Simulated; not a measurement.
# ScIn3: response to strain

ScIn3 is deformed so: equal xx and yy strain of +1 %. What stress and forces result, by LAPW, PAW and all-electron datasets made for the crystal?

Computed with an electronic-structure code (DFT PBEsol, scalar-relativistic, unless a step's input says otherwise).

### 1 Starting point

The structure is cubic, space group Pm-3m (No. 221). The conventional cell has a = 4.460 Å, b = 4.460 Å, c = 4.460 Å, α = 90.00°, β = 90.00°, γ = 90.00°. Sc (site symmetry m-3m) has 12 In at 3.15 Å in its first shell of neighbours. Around In (site symmetry 4/mmm) lie 4 Sc at 3.15 Å and 8 In at 3.15 Å.

Structure file:

```xyz
4
Lattice="4.4600 0.0000 0.0000 0.0000 4.4600 0.0000 0.0000 0.0000 4.4600" Properties=species:S:1:pos:R:3 pbc="T T T"
Sc    0.0000    0.0000    0.0000
In    0.0000    2.2300    2.2300
In    2.2300    0.0000    2.2300
In    2.2300    2.2300    0.0000
```

Atoms are numbered in the order of the input: Sc1, In2, In3, In4.

### 2 After the deformation

Space group Pm-3m before, P4/mmm after.

### 3 Full-potential LAPW

input.yaml reads:

```yaml
crystal:
  lattice:
    - [4.5046, 0.0, 0.0]
    - [0.0, 4.5046, 0.0]
    - [0.0, 0.0, 4.46]
  atoms:
    - { symbol: Sc, position: [0.0, 0.0, 0.0] }
    - { symbol: In, position: [0.0, 0.5, 0.5] }
    - { symbol: In, position: [0.5, 0.0, 0.5] }
    - { symbol: In, position: [0.5, 0.5, 0.0] }
kpoints:
  mp_grid: { grid: [8, 8, 8] }
  band_path:
    path:
      - [0.0, 0.0, 0.0]
      - [0.0, 0.5, 0.0]
      - [0.5, 0.5, 0.0]
      - [0.0, 0.0, 0.0]
      - [0.0, 0.0, 0.5]
      - [0.0, 0.5, 0.5]
      - [0.5, 0.5, 0.5]
      - [0.0, 0.0, 0.5]
      - [0.0, 0.5, 0.0]
    npoints: 5
scf:
  occupations: { method: fermi_dirac, width: 0.08 }
hamiltonian:
  xc: pbesol
  pseudopotentials: { kind: all_electron, lapw: { basis_error: 0.001 } }
output:
  forces: true
  stress: true
  eigenvalues: true
```

Command:

```console
> dft run input.yaml --threads 1 --pin off --max-ram 4096MiB --backend cpu --events-out ev --progress --plain --runs-dir out
```

The program printed:

```text
LAPW: plane waves up to 7.078 Å⁻¹, error target 1.0e-3 eV per atom; small_component_spin mean_spin; Sc in spheres of 1.585 Å, 11 of its electrons in bands, Dirac shells []; In in spheres of 1.585 Å, 21 of its electrons in bands, Dirac shells []
Engine: dft
Pseudopotentials: kind: all_electron
Pseudopotential: Sc, LAPW, valence charge 11, Koelling and Harmon's equation, gaussian nucleus
Pseudopotential: In, LAPW, valence charge 21, Koelling and Harmon's equation, gaussian nucleus
Functional definition: PBEsol
  exchange = pbesol_x
  correlation = pbesol_c
Crystal: 4 atoms, lattice volume = 90.500 Å³
Basis set: ecut = 190.87371546168416 eV, 515 PW (Γ), exchange–correlation at level 2
Bands: 45, of which v1, the nominal top of the filled ones, is band 37 counted from 1 (36 counted from 0)
Symmetry: 16 space group operations
Space group: P4/mmm (ITA 123), of the structure as read, at distance tolerance 4.5e-5 Å
k-points: 75 of 512
Non-local potential: Sc, projectors of the file, none
Non-local potential: In, projectors of the file, none
Initial density: superposition of atomic densities (chi_scale 0.1, normalization cell, long waves kept (reshape's long-wave potential 0.00 eV rms))
Initial wavefunctions: plane waves of lowest kinetic energy (no species holds an atomic orbital)
Functional: x = pbesol(κ = 0.804, μ = 0.12345679012345678), c = pbesol(β = 0.046)
iter 1 solved again at ethr=4.65e-4 eV; its pass at ethr=1.00e-1 eV (dr2=3.44e-1 eV) is discarded
SCF iter   1: F=—  HF=-500693.639786 eV  |F-HF|=—  |Δ(HF+E_count)|=         —  Δρ=1.22e-2  dr2=3.44e-1  ethr=4.65e-4  ⟨swp⟩=2.5  Hψ=21834  notcnv=0
preconditioner: auto → Kerker (q_TF=auto, 2.638 Å⁻¹)  [metal: Δε(μ)=0.027 eV  Ē_g=13.352 eV  σ=0.080 eV  W_gap=0.08  n_scr=26 (ndim 8)  ℏωp=25.3 eV  f_vac=0.000  D(μ)=1.76/eV (n_scr^D=6)]
SCF iter   2: F=—  HF=-500693.362730 eV  |F-HF|=—  |Δ(HF+E_count)|=   2.77e-1  Δρ=7.00e-3  dr2=6.90e-2  ethr=4.65e-4  ⟨swp⟩=2.0  Hψ=10398  notcnv=0
SCF iter   3: F=—  HF=-500693.326471 eV  |F-HF|=—  |Δ(HF+E_count)|=   3.63e-2  Δρ=5.24e-3  dr2=7.36e-2  ethr=9.32e-5  ⟨swp⟩=2.1  Hψ=10133  notcnv=0
SCF iter   4: F=—  HF=-500693.311372 eV  |F-HF|=—  |Δ(HF+E_count)|=   1.51e-2  Δρ=3.16e-3  dr2=1.82e-2  ethr=9.32e-5  ⟨swp⟩=2.0  Hψ=9867  notcnv=0  defer=1
SCF iter   5: F=—  HF=-500693.306041 eV  |F-HF|=—  |Δ(HF+E_count)|=   5.33e-3  Δρ=1.63e-3  dr2=6.00e-3  ethr=2.46e-5  ⟨swp⟩=2.0  Hψ=9865  notcnv=0
iter 6 solved again at ethr=4.60e-7 eV; its pass at ethr=8.11e-6 eV (dr2=3.41e-4 eV) is discarded
SCF iter   6: F=—  HF=-500693.304561 eV  |F-HF|=—  |Δ(HF+E_count)|=   1.48e-3  Δρ=3.71e-4  dr2=3.40e-4  ethr=4.60e-7  ⟨swp⟩=2.0  Hψ=16826  notcnv=0
SCF iter   7: F=—  HF=-500693.304461 eV  |F-HF|=—  |Δ(HF+E_count)|=   9.93e-5  Δρ=1.06e-4  dr2=9.38e-6  ethr=4.59e-7  ⟨swp⟩=2.2  Hψ=9877  notcnv=0
SCF iter   8: F=—  HF=-500693.304465 eV  |F-HF|=—  |Δ(HF+E_count)|=   3.73e-6  Δρ=4.11e-5  dr2=4.51e-6  ethr=1.27e-8  ⟨swp⟩=2.6  Hψ=9920  notcnv=0
SCF iter   9: F=—  HF=-500693.304464 eV  |F-HF|=—  |Δ(HF+E_count)|=   1.27e-6  Δρ=1.04e-5  dr2=2.78e-7  ethr=6.09e-9  ⟨swp⟩=2.0  Hψ=9865  notcnv=0
SCF iter  10: F=—  HF=-500693.304464 eV  |F-HF|=—  |Δ(HF+E_count)|=   3.18e-8  Δρ=5.56e-6  dr2=7.55e-8  ethr=3.76e-10  ⟨swp⟩=2.0  Hψ=9865  notcnv=0
SCF iter  11: F=-500693.304464 eV  HF=-500693.304464 eV  |F-HF|=6.46e-9  |Δ(HF+E_count)|=   5.13e-8  Δρ=2.47e-6  dr2=1.34e-8  ethr=1.02e-10  ⟨swp⟩=2.0  Hψ=9865  notcnv=0
SCF 1 converged in 11 iterations: F = -500693.304464 eV  dr2 = 1.34e-8
NSCF: frozen V_eff on 41 k-points
SCF converged after 11 iterations
Free energy (F): -500693.304464 eV
Harris-Foulkes:  -500693.304464 eV  (|F-HF|=6.46e-9)
Internal energy: -500693.267971 eV  (E = F + TS)
E sigma→0 (E₀):  -500693.286217 eV
Entropy (-TS):   -0.036493 eV (-9.123 meV/atom)
Fermi energy:    14.788234 eV
--- Per-component energies (eV) ---
  E_band       = -1678.365916
  E_kinetic    = 524640.948905
  E_xc         = -13879.889194
  E_electrostatic = -1011454.327681  (all electrons and nuclei)
  E_smearing   = -0.036493  (= −TS)
  E_closure    = 0.000000  (closes the sum)
  E_atoms      = -500677.993440  (free atoms, spherical and without spin; not in F)
  Σ components = -500693.304464   (vs F -500693.304464, Δ=0.00e0)
  Basis errors (estimates in eV, not in F): energy 1.9e-4 per atom: plane waves 1.6e-4 (8.0e-5 summed), levels above the bands 7.2e-27, relativity 1.5e-8, radial functions 2.9e-5, core shells 9.6e-9; eigenvalues (radial functions only) 1.1e-6; not estimated: angular momenta, meshes, grids; target (lapw.basis_error) 1.0e-3; muffin-tin radii Sc 1.585 Å, In 1.585 Å
--- Forces (eV/Å), atoms counted from 1 ---
  atom   1  Sc    -0.00000000     0.00000000     0.00000000
  atom   2  In     0.00000000     0.00000000     0.00000000
  atom   3  In    -0.00000000    -0.00000000     0.00000000
  atom   4  In     0.00000000    -0.00000000     0.00000000
  max |Σ_I F_I| component: 6.41e-31 eV/Å
--- Stress (GPa, compression-positive) ---
       -1.673550       0.000000       0.000000
        0.000000      -1.673550       0.000000
        0.000000       0.000000      -1.141922
  P = ⅓ Tr σ = -1.4963 GPa (-14.963 kbar)
--- Band table (eV; the first three rows and the last of 75) ---
  k-point 0: bands = ["-100.5537", "-100.5416", "-100.5409", "-59.1010", "-59.0891", "-59.0891", "-59.0591", "-59.0591", "-59.0471", "-59.0467", "-59.0467", "-59.0466", "-34.9266", "-13.6632", "-13.6632", "-13.6567", "-0.1569", "-0.1410", "-0.1410", "-0.1270", "0.0863", "0.0998", "0.2947", "0.2989", "0.2989", "0.3988", "0.4018", "0.5794", "0.6080", "0.6132", "0.6132", "4.9621", "12.1463", "12.2645", "12.8220", "12.8220", "12.9399", "16.1130", "16.1338", "16.1338", "17.1860", "17.5354", "17.5615", "19.2023", "19.2023"]
  k-point 1: bands = ["-100.5536", "-100.5416", "-100.5409", "-59.1009", "-59.0890", "-59.0890", "-59.0592", "-59.0592", "-59.0472", "-59.0467", "-59.0467", "-59.0466", "-34.9265", "-13.6633", "-13.6633", "-13.6583", "-0.1362", "-0.1211", "-0.1169", "-0.1169", "0.1044", "0.1053", "0.2889", "0.2993", "0.2993", "0.3864", "0.3994", "0.5657", "0.5815", "0.5815", "0.6080", "5.0890", "11.0766", "12.2448", "12.9001", "12.9001", "13.8695", "16.0490", "16.0490", "16.1148", "16.9160", "17.3558", "17.9808", "19.2923", "19.2923"]
  k-point 2: bands = ["-100.5536", "-100.5416", "-100.5409", "-59.1007", "-59.0888", "-59.0888", "-59.0593", "-59.0593", "-59.0474", "-59.0467", "-59.0467", "-59.0466", "-34.9264", "-13.6634", "-13.6634", "-13.6622", "-0.1063", "-0.0800", "-0.0473", "-0.0473", "0.1192", "0.1535", "0.2741", "0.2989", "0.2989", "0.3417", "0.4004", "0.4953", "0.4953", "0.5273", "0.6080", "5.4672", "9.6133", "12.5434", "13.0940", "13.0940", "14.7487", "15.7919", "15.9225", "15.9225", "16.1191", "17.4104", "18.9515", "18.9515", "19.2297"]
  k-point 74: bands = ["-100.5536", "-100.5413", "-100.5413", "-59.1039", "-59.0889", "-59.0841", "-59.0611", "-59.0611", "-59.0513", "-59.0457", "-59.0457", "-59.0429", "-34.9258", "-13.6696", "-13.6696", "-13.6642", "-0.0054", "-0.0054", "0.0047", "0.0113", "0.0948", "0.1120", "0.1120", "0.3108", "0.3237", "0.3237", "0.3652", "0.3653", "0.5710", "0.5710", "0.5747", "9.9222", "9.9222", "9.9336", "10.7131", "11.8287", "11.8287", "11.8615", "16.0607", "16.5956", "16.6268", "17.4806", "17.5185", "17.5185", "24.1654"]
```

Run time: 86 s. Hardware: 1 thread of Arm Neoverse V2, shared host; peak memory 0.67 GiB.

In short: pressure -1.50 GPa; no gap.

### 4 PAW with frozen cores

input.yaml reads:

```yaml
crystal:
  lattice:
    - [4.5046, 0.0, 0.0]
    - [0.0, 4.5046, 0.0]
    - [0.0, 0.0, 4.46]
  atoms:
    - { symbol: Sc, position: [0.0, 0.0, 0.0] }
    - { symbol: In, position: [0.0, 0.5, 0.5] }
    - { symbol: In, position: [0.5, 0.0, 0.5] }
    - { symbol: In, position: [0.5, 0.5, 0.0] }
kpoints:
  mp_grid: { grid: [8, 8, 8] }
scf:
  occupations: { method: fermi_dirac, width: 0.08 }
hamiltonian:
  xc: pbesol
  pseudopotentials: { kind: paw }
output:
  forces: true
  stress: true
  eigenvalues: true
  efg: { contact_densities: true }
```

Command:

```console
> dft run input.yaml --threads 1 --pin off --max-ram 4096MiB --backend cpu --events-out ev --progress --plain --runs-dir out
```

The program printed:

```text
In: output.efg is read without spin–orbit coupling, which moves field gradients at and beside such atoms by some per cent and up to a factor of two; PAW files take it under magnetization.noncollinear and magnetization.spin_orbit
[... 1 set-up line as earlier in the session ...]
Pseudopotentials: kind: paw
Pseudopotential: Sc, paw, valence charge 11, recommended cutoff 420 eV (normal)
Pseudopotential: In, paw, valence charge 13, recommended cutoff 420 eV (normal)
[... 3 set-up lines as earlier in the session ...]
Crystal: 4 atoms, lattice volume = 90.500 Å³
Basis set: ecut = 420 eV, 1775 PW (Γ), exchange–correlation on 64×64×60 points (8 copies of the dense FFT grid, shifted against one another)
Bands: 30, of which v1, the nominal top of the filled ones, is band 25 counted from 1 (24 counted from 0)
[... 2 set-up lines as earlier in the session ...]
k-points: 75 of 512
Non-local potential: Sc, projectors of the file, l = 0: 3, l = 1: 2, l = 2: 3, l = 3: 1
Non-local potential: In, projectors of the file, l = 0: 2, l = 1: 2, l = 2: 2, l = 3: 2
PAW form: soft (Blöchl's): semilocal exchange-correlation on the pseudo side does not see the compensation charge
PAW frozen core: Sc, regenerated for the run's functional, and the local potential with it (the file was generated under x = pbe(κ = 0.804, μ = 0.2195149727645171), c = pbe(β = 0.06672455060314922))
PAW frozen core: In, regenerated for the run's functional, and the local potential with it (the file was generated under x = pbe(κ = 0.804, μ = 0.2195149727645171), c = pbe(β = 0.06672455060314922))
PAW one-centre angular grid: Sc, 590 points (default); XC on 64 Gauss nodes
PAW one-centre angular grid: In, 590 points (default); XC on 64 Gauss nodes
Initial density: superposition of atomic densities (neutral atoms: chi_scale 0, normalization atom), corrected by the library's trained network
Initial wavefunctions: pseudopotential atomic-orbital guess
[... 1 set-up line as earlier in the session ...]
SCF iter   1: F=—  HF=-18689.099375 eV  |F-HF|=—  |Δ(HF+E_count)|=         —  Δρ=4.38e-3  dr2=1.66e-2  ethr=1.77e-3  ⟨swp⟩=6.0  Hψ=9773  notcnv=0
preconditioner: auto → Kerker (q_TF=auto, 2.471 Å⁻¹)  [metal: Δε(μ)=0.042 eV  Ē_g=13.014 eV  σ=0.080 eV  W_gap=0.13  n_scr=26 (ndim 8)  ℏωp=25.3 eV  f_vac=0.000  D(μ)=1.68/eV (n_scr^D=6)]
SCF iter   2: F=—  HF=-18689.094647 eV  |F-HF|=—  |Δ(HF+E_count)|=   4.73e-3  Δρ=1.86e-3  dr2=5.00e-3  ethr=3.31e-5  ⟨swp⟩=3.0  Hψ=4968  notcnv=0
SCF iter   3: F=—  HF=-18689.093301 eV  |F-HF|=—  |Δ(HF+E_count)|=   1.35e-3  Δρ=6.76e-4  dr2=1.03e-3  ethr=9.99e-6  ⟨swp⟩=2.8  Hψ=3914  notcnv=0
SCF iter   4: F=—  HF=-18689.092984 eV  |F-HF|=—  |Δ(HF+E_count)|=   3.17e-4  Δρ=1.99e-4  dr2=8.20e-5  ethr=2.05e-6  ⟨swp⟩=2.0  Hψ=2707  notcnv=0
SCF iter   5: F=—  HF=-18689.092928 eV  |F-HF|=—  |Δ(HF+E_count)|=   5.54e-5  Δρ=5.99e-5  dr2=3.86e-6  ethr=1.64e-7  ⟨swp⟩=2.0  Hψ=2722  notcnv=0
SCF iter   6: F=—  HF=-18689.092929 eV  |F-HF|=—  |Δ(HF+E_count)|=   2.83e-7  Δρ=1.51e-5  dr2=2.35e-7  ethr=7.72e-9  ⟨swp⟩=2.3  Hψ=2887  notcnv=0
SCF iter   7: F=-18689.092929 eV  HF=-18689.092929 eV  |F-HF|=1.18e-8  |Δ(HF+E_count)|=   1.13e-8  Δρ=4.28e-6  dr2=2.32e-8  ethr=2.00e-10  ⟨swp⟩=4.3  Hψ=7058  notcnv=0
SCF 1 converged in 7 iterations: F = -18689.092929 eV  dr2 = 2.32e-8
SCF converged after 7 iterations
Free energy (F): -18689.092929 eV
Harris-Foulkes:  -18689.092929 eV  (|F-HF|=1.18e-8)
Internal energy: -18689.056432 eV  (E = F + TS)
E sigma→0 (E₀):  -18689.074680 eV
Entropy (-TS):   -0.036497 eV (-9.124 meV/atom)
Fermi energy:    11.847943 eV
--- Per-component energies (eV) ---
  E_band       = -159.050216
  E_kinetic    = 992.232337
  E_local      = -3783.578162  (includes V_loc(G=0)·N_el)
  E_nonlocal   = 1186.695808
  E_hartree    = 1448.622471
  E_xc         = -747.033670
  E_vxc        = -432.342445  (∫ρ·V_xc dr)
  E_paw        = -13180.708059  (= ΣΔE_a)
  E_vpaw       = -1019.297787  (= ΣTr[D̂ρ^β])
  E_aug_tail   = 0.000087  (compensation charges beyond the density's cutoff)
  E_ewald      = -4606.123977
  E_core_change = 0.836733  (= ΣΔE_core)
  E_smearing   = -0.036497  (= −TS)
  E_closure    = -0.000000  (closes the sum)
  Σ components = -18689.092929   (vs F -18689.092929, Δ=0.00e0)
--- Forces (eV/Å), atoms counted from 1 ---
  atom   1  Sc     0.00000000     0.00000000     0.00000000
  atom   2  In     0.00000000     0.00000000     0.00000000
  atom   3  In     0.00000000     0.00000000     0.00000000
  atom   4  In     0.00000000    -0.00000000     0.00000000
  max |Σ_I F_I| component: 6.98e-29 eV/Å
--- Stress (GPa, compression-positive) ---
       -1.684011       0.000000       0.000000
        0.000000      -1.684011       0.000000
        0.000000       0.000000      -1.152835
  P = ⅓ Tr σ = -1.5070 GPa (-15.070 kbar)
--- PAW observables at the nuclei: V_zz in 10²¹ V/m², potentials from the cell's mean, atoms counted from 1 ---
  atom   1  Sc V_zz =    -0.145574   η = 0.0000   by run symmetry: allowed
            electrostatic potential = -2372.601463 V   contact ρ = 48423.287818 e/Å³
  atom   2  In V_zz =   +10.129109   η = 0.0233   by run symmetry: allowed
            electrostatic potential = -7941.486755 V   contact ρ = 1131388.902034 e/Å³
  atom   3  In V_zz =   +10.129109   η = 0.0233   by run symmetry: allowed
            electrostatic potential = -7941.486755 V   contact ρ = 1131388.902034 e/Å³
  atom   4  In V_zz =    +9.588109   η = 0.0000   by run symmetry: allowed
            electrostatic potential = -7941.473136 V   contact ρ = 1131388.206373 e/Å³
--- Band table (eV; the first three rows and the last of 75) ---
  k-point 0: bands = ["-37.8665", "-16.6051", "-16.6051", "-16.5985", "-3.1030", "-3.0854", "-3.0854", "-3.0713", "-2.8548", "-2.8412", "-2.6469", "-2.6426", "-2.6426", "-2.5474", "-2.5444", "-2.3617", "-2.3370", "-2.3319", "-2.3319", "2.0219", "9.2062", "9.3244", "9.8809", "9.8809", "9.9988", "13.1730", "13.1939", "13.1939", "14.2439", "14.5955"]
  k-point 1: bands = ["-37.8664", "-16.6051", "-16.6051", "-16.6001", "-3.0823", "-3.0655", "-3.0613", "-3.0613", "-2.8367", "-2.8358", "-2.6527", "-2.6422", "-2.6422", "-2.5598", "-2.5468", "-2.3754", "-2.3635", "-2.3635", "-2.3370", "2.1487", "8.1361", "9.3048", "9.9590", "9.9590", "10.9288", "13.1091", "13.1091", "13.1749", "13.9762", "14.4148"]
  k-point 2: bands = ["-37.8663", "-16.6052", "-16.6052", "-16.6040", "-3.0508", "-3.0261", "-2.9917", "-2.9917", "-2.8219", "-2.7876", "-2.6673", "-2.6427", "-2.6427", "-2.6044", "-2.5458", "-2.4497", "-2.4497", "-2.4138", "-2.3370", "2.5268", "6.6727", "9.6034", "10.1530", "10.1530", "11.8082", "12.8521", "12.9823", "12.9823", "13.1794", "14.4699"]
  k-point 74: bands = ["-37.8657", "-16.6114", "-16.6114", "-16.6060", "-2.9504", "-2.9504", "-2.9403", "-2.9299", "-2.8480", "-2.8307", "-2.8307", "-2.6352", "-2.6222", "-2.6222", "-2.5760", "-2.5759", "-2.3721", "-2.3721", "-2.3685", "6.9819", "6.9819", "6.9933", "7.7712", "8.8877", "8.8877", "8.9205", "13.1194", "13.6558", "13.6871", "14.5408"]
```

Run time: 13 s. Hardware: 1 thread of Arm Neoverse V2, shared host; peak memory 0.5 GiB.

Result: pressure -1.51 GPa; no gap; Vzz Sc1 -0.15 (η = 0.00), In2 10.13 (η = 0.02), In4 9.59 (η = 0.00) (10²¹ V/m²).

(Part 1 of 2 ends here.)
